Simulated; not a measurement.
**Rb3Ba: a listed cell, distorted in several ways**

Aim: see how energy, forces, stress and gap of Rb3Ba answer to swapped elements, distortions that keep the symmetry. Nothing is relaxed unless a step says so.

Computed with an electronic-structure code (DFT PBE, scalar-relativistic, plane waves, PAW, unless a step's input says otherwise).

### 1 Starting point

Symmetry: I4/mmm, No. 139, tetragonal system. Conventional cell: a = 6.743 Å, b = 6.743 Å, c = 14.743 Å, α = 90.00°, β = 90.00°, γ = 90.00°.

Structure file:

```
CELL_PARAMETERS angstrom
-3.37146 3.37146 7.37135
3.37146 -3.37146 7.37135
3.37146 3.37146 -7.37135
ATOMIC_POSITIONS crystal
Rb 0.75000 0.25000 0.50000
Rb 0.25000 0.75000 0.50000
Rb 0.50000 0.50000 0.00000
Ba 0.00000 0.00000 0.00000
```

The structure comes from the Materials Project (structure only).

### 2 Strain and moves within the space group

What differs from the listed cell: strain xx, yy, zz, yz, xz, xy = +2.5, +2.5, -6.5, +0.0, +0.0, +0.0 %.

Input file input.yaml:

```yaml
crystal:
  lattice:
    - [-3.4553408999, 3.4553408999, 6.8913258182]
    - [3.4553408999, -3.4553408999, 6.8913258182]
    - [3.4553408999, 3.4553408999, -6.8913258182]
  atoms:
    - { symbol: Rb, position: [0.75, 0.25, 0.5] }
    - { symbol: Rb, position: [0.25, 0.75, 0.5] }
    - { symbol: Rb, position: [0.5, 0.5, 0.0] }
    - { symbol: Ba, position: [0.0, 0.0, 0.0] }
basis:
  ecutwfc: 420
kpoints:
  mp_grid: { grid: [10, 10, 10] }
hamiltonian:
  xc: pbe
scf:
  occupations: { method: gaussian, width: 0.1 }
output:
  forces: true
  stress: true
  eigenvalues: true
```

On the command line:

```
> dft run input.yaml --threads 1 --pin off --max-ram 1331MiB --backend cpu --events-out ev --progress --plain --runs-dir out
```

Log, shortened:

```text
Warning: RAYON_NUM_THREADS=1 ignored (pool sized by the plan → 1); use --threads N
[...]
Pseudopotentials: kind: paw
Pseudopotential: Rb, paw, valence charge 9, recommended cutoff 420 eV (normal), Rb.paw
Pseudopotential: Ba, paw, valence charge 10, recommended cutoff 420 eV (normal), Ba.paw
Functional definition: PBE
[...]
Crystal: 4 atoms, lattice volume = 329.113 Å³
Basis set: ecut = 420 eV, 6443 PW (Γ), exchange–correlation on 120×120×120 points (8 copies of the dense FFT grid, shifted against one another)
Bands: 23, of which v1, the nominal top of the filled ones, is band 19 counted from 1 (18 counted from 0)
Symmetry: 16 space group operations
Space group: I4/mmm (ITA 139), of the structure as read, at distance tolerance 6.9e-5 Å
k-points: 102 of 1000
[...]
SCF iter   1: F=—  HF=-15751.051314 eV  |F-HF|=—  |Δ(HF+E_count)|=         —  Δρ=7.25e-4  dr2=3.79e-3  ethr=1.77e-3  ⟨swp⟩=8.2  Hψ=12421  notcnv=0
[...]
SCF iter   7: F=-15751.053472 eV  HF=-15751.053472 eV  |F-HF|=1.79e-8  |Δ(HF+E_count)|=   6.31e-8  Δρ=2.60e-6  dr2=5.51e-8  ethr=2.70e-10  ⟨swp⟩=8.1  Hψ=12302  notcnv=0
[...]
SCF converged after 7 iterations
Free energy (F): -15751.053472 eV
[...]
E sigma→0 (E₀):  -15751.039454 eV
Entropy (-TS):   -0.028035 eV (-7.009 meV/atom)
Fermi energy:    2.751078 eV
[...]
--- Forces (eV/Å), atoms counted from 1 ---
  atom   1  Rb     0.00000000    -0.00000000    -0.00000000
  atom   2  Rb    -0.00000000    -0.00000000     0.00000000
  atom   3  Rb    -0.00000000     0.00000000     0.00000000
  atom   4  Ba    -0.00000000    -0.00000000     0.00000000
[...]
--- Stress (GPa, compression-positive) ---
        0.040486      -0.000000      -0.000000
       -0.000000       0.040486       0.000000
       -0.000000       0.000000       0.106333
  P = ⅓ Tr σ = 0.0624 GPa (0.624 kbar)
--- Band table (eV; the first three rows and the last of 102) ---
  k-point 0: bands = ["-27.2805", "-25.7966", "-25.7920", "-25.7777", "-12.4098", "-12.3936", "-12.3936", "-9.9330", "-9.9294", "-9.9294", "-9.8852", "-9.8852", "-9.8769", "-9.8497", "-9.8497", "-9.8432", "0.5318", "2.8536", "3.0604", "3.4852", "3.4852", "3.5568", "3.8828"]
[...]
```

It took 98 s on 1 thread of an x86-64 CPU, shared host; peak memory 0.92 GiB.

### 3 Strain and moves within the space group

Against the listed cell: strain xx, yy, zz, yz, xz, xy = -4.6, -4.6, +4.4, +0.0, +0.0, +0.0 %.

Edit input.yaml of step 2 so:

```diff
@@ -2,5 +2,5 @@
   lattice:
-    - [-3.4553408999, 3.4553408999, 6.8913258182]
-    - [3.4553408999, -3.4553408999, 6.8913258182]
-    - [3.4553408999, 3.4553408999, -6.8913258182]
+    - [-3.2171810362, 3.2171810362, 7.6974564355]
+    - [3.2171810362, -3.2171810362, 7.6974564355]
+    - [3.2171810362, 3.2171810362, -7.6974564355]
   atoms:
@@ -22 +22,2 @@
   eigenvalues: true
+  populations: true
```

On the command line:

```
> dft run input.yaml --threads 1 --pin off --max-ram 1331MiB --backend cpu --events-out ev --progress --plain --runs-dir out
```

Log, shortened:

```text
Warning: RAYON_NUM_THREADS=1 ignored (pool sized by the plan → 1); use --threads N
[...]
[... 4 set-up lines as earlier in the session ...]
[...]
Crystal: 4 atoms, lattice volume = 318.683 Å³
Basis set: ecut = 420 eV, 6233 PW (Γ), exchange–correlation on 120×120×120 points (8 copies of the dense FFT grid, shifted against one another)
Bands: 23, of which v1, the nominal top of the filled ones, is band 19 counted from 1 (18 counted from 0)
[... 1 set-up line as earlier in the session ...]
Space group: I4/mmm (ITA 139), of the structure as read, at distance tolerance 6.8e-5 Å
k-points: 102 of 1000
[...]
SCF iter   1: F=—  HF=-15751.023432 eV  |F-HF|=—  |Δ(HF+E_count)|=         —  Δρ=7.92e-4  dr2=6.95e-3  ethr=1.77e-3  ⟨swp⟩=7.9  Hψ=12353  notcnv=0
[...]
Fermi energy:    2.909459 eV
[...]
--- Forces (eV/Å), atoms counted from 1 ---
  atom   1  Rb     0.00000000    -0.00000000     0.00000000
  atom   2  Rb    -0.00000000     0.00000000     0.00000000
  atom   3  Rb     0.00000000     0.00000000     0.00000000
  atom   4  Ba     0.00000000     0.00000000    -0.00000000
[...]
--- Stress (GPa, compression-positive) ---
        0.303715       0.000000       0.000000
        0.000000       0.303715       0.000000
        0.000000      -0.000000      -0.062454
  P = ⅓ Tr σ = 0.1817 GPa (1.817 kbar)
--- Band table (eV; the first three rows and the last of 102) ---
  k-point 0: bands = ["-27.0366", "-25.6889", "-25.6780", "-25.5550", "-12.1620", "-12.1597", "-12.1597", "-9.8541", "-9.8541", "-9.7861", "-9.7424", "-9.7340", "-9.7340", "-9.6588", "-9.6588", "-9.6427", "0.6593", "2.7450", "3.0843", "3.7109", "3.8253", "3.8253", "3.8594"]
[...]
--- Löwdin populations: 4 sites ---
  site symbol       q [e]
     0     Rb      9.0935
     1     Rb      9.0935
     2     Rb      9.1218
     3     Ba      9.2467
  spilling = 0.012012 (of n_electrons = 37.000000)
```

Wall time 2 min (1 thread of an x86-64 CPU, shared host); peak memory 0.89 GiB.

By site:

```
atom  Löwdin electrons
 Rb1              9.09
 Rb2              9.09
 Rb3              9.12
 Ba4              9.25
```

The Löwdin counts miss 0.44 of the 37 electrons, which the atomic orbitals do not span, so they are no charges.

### 4 One element swapped: Ba → Mg, probe on a coarse mesh

Against the listed cell: Mg takes all sites of Ba, and lengths are scaled by 0.949 as a first guess of the size; strain xx, yy, zz, yz, xz, xy = -1.9, -1.9, -4.9, +0.0, +0.0, +0.0 %.

Input file input.yaml:

```yaml
crystal:
  lattice:
    - [-3.1404063876, 3.1404063876, 6.6562561084]
    - [3.1404063876, -3.1404063876, 6.6562561084]
    - [3.1404063876, 3.1404063876, -6.6562561084]
  atoms:
    - { symbol: Rb, position: [0.75, 0.25, 0.5] }
    - { symbol: Rb, position: [0.25, 0.75, 0.5] }
    - { symbol: Rb, position: [0.5, 0.5, 0.0] }
    - { symbol: Mg, position: [0.0, 0.0, 0.0] }
basis:
  ecutwfc: 420
kpoints:
  mp_grid: { grid: [4, 4, 4] }
hamiltonian:
  xc: pbe
scf:
  occupations: { method: gaussian, width: 0.1 }
output:
  forces: true
  stress: true
  eigenvalues: true
```

On the command line:

```
> dft run input.yaml --threads 1 --pin off --max-ram 1331MiB --backend cpu --events-out ev --progress --plain --runs-dir out
```

Log, shortened:

```text
Warning: RAYON_NUM_THREADS=1 ignored (pool sized by the plan → 1); use --threads N
[...]
[... 2 set-up lines as earlier in the session ...]
Pseudopotential: Mg, paw, valence charge 10, recommended cutoff 420 eV (normal), Mg.paw
[... 1 set-up line as earlier in the session ...]
[...]
Crystal: 4 atoms, lattice volume = 262.580 Å³
Basis set: ecut = 420 eV, 5143 PW (Γ), exchange–correlation on 108×108×108 points (8 copies of the dense FFT grid, shifted against one another)
Bands: 23, of which v1, the nominal top of the filled ones, is band 19 counted from 1 (18 counted from 0)
[... 1 set-up line as earlier in the session ...]
Space group: I4/mmm (ITA 139), of the structure as read, at distance tolerance 6.4e-5 Å
k-points: 13 of 64
[...]
SCF iter   1: F=—  HF=-11725.131605 eV  |F-HF|=—  |Δ(HF+E_count)|=         —  Δρ=7.40e-4  dr2=2.29e-3  ethr=1.77e-3  ⟨swp⟩=6.5  Hψ=1405  notcnv=0
[...]
SCF converged after 7 iterations
Free energy (F): -11725.132817 eV
[...]
E sigma→0 (E₀):  -11725.122675 eV
Entropy (-TS):   -0.020283 eV (-5.071 meV/atom)
Fermi energy:    2.697024 eV
[...]
--- Forces (eV/Å), atoms counted from 1 ---
  atom   1  Rb     0.00000000     0.00000000     0.00000000
  atom   2  Rb     0.00000000     0.00000000     0.00000000
  atom   3  Rb     0.00000000    -0.00000000     0.00000000
  atom   4  Mg     0.00000000     0.00000000     0.00000000
[...]
--- Stress (GPa, compression-positive) ---
        0.126619       0.000000       0.000000
        0.000000       0.126619      -0.000000
       -0.000000      -0.000000      -0.260347
  P = ⅓ Tr σ = -0.0024 GPa (-0.024 kbar)
--- Band table (eV; the first three rows and the last of 13) ---
  k-point 0: bands = ["-74.0937", "-40.8560", "-40.8560", "-40.8497", "-26.0534", "-26.0368", "-26.0226", "-10.2419", "-10.2285", "-10.2285", "-10.1189", "-10.1189", "-10.1048", "-10.0649", "-10.0590", "-10.0590", "-0.3582", "2.6658", "3.1624", "3.6947", "3.6947", "4.1775", "4.5461"]
[...]
```

Run time: 13 s. Hardware: 1 thread of an x86-64 CPU, shared host; peak memory 0.48 GiB.

### 5 Summary of results

| step | case | energy (meV/atom) | pressure (GPa) | largest force (eV/Å) | gap on the mesh (eV) |
| --- | --- | --- | --- | --- | --- |
| 2 | strain and moves within the space group | +0.0 | 0.1 | 0.00 | 0.00 |
| 3 | strain and moves within the space group | +7.4 | 0.2 | 0.00 | 0.00 |

Energies are counted from step 2, with the smearing taken to zero. A gap of 0.00 means a metal on the mesh.

What this shows: The distorted cells of the listed formula and level are metallic on the mesh. These runs have no spin-orbit coupling; with Ba it would split and shift bands.
